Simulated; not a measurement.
# Li2HfN2: a test of stability by relaxation

Aim: for Li2HfN2, break the symmetry and see whether a relaxation comes back.

Program: an electronic-structure code. Level of theory: DFT LDA, scalar-relativistic, plane waves, PAW. These are calculated values, not measurements.

2 further runs of the same task are left out: 2 that didn't finish.

## (1) Starting point

The structure is trigonal, space group P-3m1 (No. 164). The conventional cell has a = 3.199 Å, b = 3.199 Å, c = 5.335 Å, α = 90.00°, β = 90.00°, γ = 120.00°. Li (site symmetry 3m) is surrounded by 4 N at 2.03 to 2.10 Å and 3 Li at 2.23 Å. Hf (site symmetry -3m) is surrounded by 6 N at 2.20 Å. Around N (site symmetry 3m) lie 4 Li at 2.03 to 2.10 Å and 3 Hf at 2.20 Å.

Coordinates:

```cif
data_structure
_symmetry_space_group_name_H-M 'P 1'
_symmetry_Int_Tables_number 1
_cell_length_a 3.1987
_cell_length_b 3.1987
_cell_length_c 5.3350
_cell_angle_alpha 90.000
_cell_angle_beta 90.000
_cell_angle_gamma 120.000
_cell_volume 47.27
loop_
_atom_site_label
_atom_site_type_symbol
_atom_site_fract_x
_atom_site_fract_y
_atom_site_fract_z
_atom_site_occupancy
Li1 Li 0.66667 0.33333 0.38346 1
Li2 Li 0.33333 0.66667 0.61654 1
Hf1 Hf 0.00000 0.00000 0.00000 1
N1 N 0.66667 0.33333 0.77656 1
N2 N 0.33333 0.66667 0.22344 1
```

It goes back to an entry of the Materials Project, which need not be the stable form.

It is the result of an earlier relaxation at this level (volume 9.45 Å³/atom; gap on the mesh: 1.74 eV).

## (2) The reference cell

The reference gives a free energy of -16634.6236 eV, pressure -0.01 GPa, largest force 0.001 eV/Å and gap on the mesh 1.74 eV. It was computed beforehand with the settings of the runs below.

## (3) The disturbance

All Li atoms moved 0.3 Å in one direction. Displacements in the unstrained cell, with the mean shift removed:

| atom | ux (Å) | uy (Å) | uz (Å) |
| --- | --- | --- | --- |
| Li1 | 0.119 | -0.128 | 0.042 |
| Li2 | 0.119 | -0.128 | 0.042 |
| Hf3 | -0.080 | 0.085 | -0.028 |
| N4 | -0.080 | 0.085 | -0.028 |
| N5 | -0.080 | 0.085 | -0.028 |

## (4) Single point of the disturbed structure

input.yaml reads:

```yaml
crystal:
  lattice:
    - [3.1986884633, 0.0, 0.0]
    - [-1.5993442317, 2.770145468, 0.0]
    - [0.0, 0.0, 5.334964727]
  atoms:
    - { symbol: Li, position: [0.6809039054, 0.2871756352, 0.3914160277] }
    - { symbol: Li, position: [0.3475705721, 0.6205089685, 0.6245044643] }
    - { symbol: Hf, position: [-0.0094914925, 0.0307717987, -0.0053068306] }
    - { symbol: "N", position: [0.6571751742, 0.3641051321, 0.7712574878] }
    - { symbol: "N", position: [0.3238418408, 0.6974384654, 0.218128851] }
basis:
  ecutwfc: 420
kpoints:
  mp_grid: { grid: [12, 12, 4] }
hamiltonian:
  xc: lda
scf:
  occupations: { method: gaussian, width: 0.05 }
output:
  forces: true
  stress: true
  eigenvalues: true
```

Started as:

```sh
$ dft run input.yaml --threads 1 --pin off --max-ram 2560MiB --backend cpu --events-out ev --progress --plain --runs-dir out
```

Standard output, shortened:

```text
Warning: RAYON_NUM_THREADS=1 ignored (pool sized by the plan → 1); use --threads N
[...]
Pseudopotentials: kind: paw
Pseudopotential: Li, paw, valence charge 3, recommended cutoff 420 eV (normal), Li.paw
Pseudopotential: Hf, paw, valence charge 26, recommended cutoff 420 eV (normal), Hf.paw
Pseudopotential: N, paw, valence charge 5, recommended cutoff 420 eV (normal), N.paw
Functional definition: SPW92
[...]
Crystal: 5 atoms, lattice volume = 47.272 Å³
Basis set: ecut = 420 eV, 953 PW (Γ)
Bands: 26, of which v1, the nominal top of the filled ones, is band 21 counted from 1 (20 counted from 0)
Symmetry: 1 space group operations
Space group: P1 (ITA 1), of the structure as read, at distance tolerance 3.6e-5 Å
[...]
SCF converged after 7 iterations
Free energy (F): -16634.218719 eV
[...]
E sigma→0 (E₀):  -16634.218719 eV
Fermi energy:    13.498511 eV
[...]
--- Forces (eV/Å), atoms counted from 1 ---
  atom   1  Li    -0.49709660     0.79877689    -0.10626124
  atom   2  Li    -1.40256651     1.08950398    -0.98614398
  atom   3  Hf     0.30739136    -0.36301624     0.78293949
  atom   4  N      1.25970897    -0.85989283     0.47654452
  atom   5  N      0.33257425    -0.66537329    -0.16709197
[...]
--- Stress (GPa, compression-positive) ---
        3.141323      -1.132777       1.955380
       -1.132777       2.353299      -0.791814
        1.955380      -0.791814       3.563161
  P = ⅓ Tr σ = 3.0193 GPa (30.193 kbar)
--- Band table (eV; the first three rows and the last of 292) ---
[... band rows left out ...]
[...]
```

It took 34 s on 1 thread of Arm Neoverse V1, shared host; peak memory 0.58 GiB.

(Continued in part 2 of 3.)
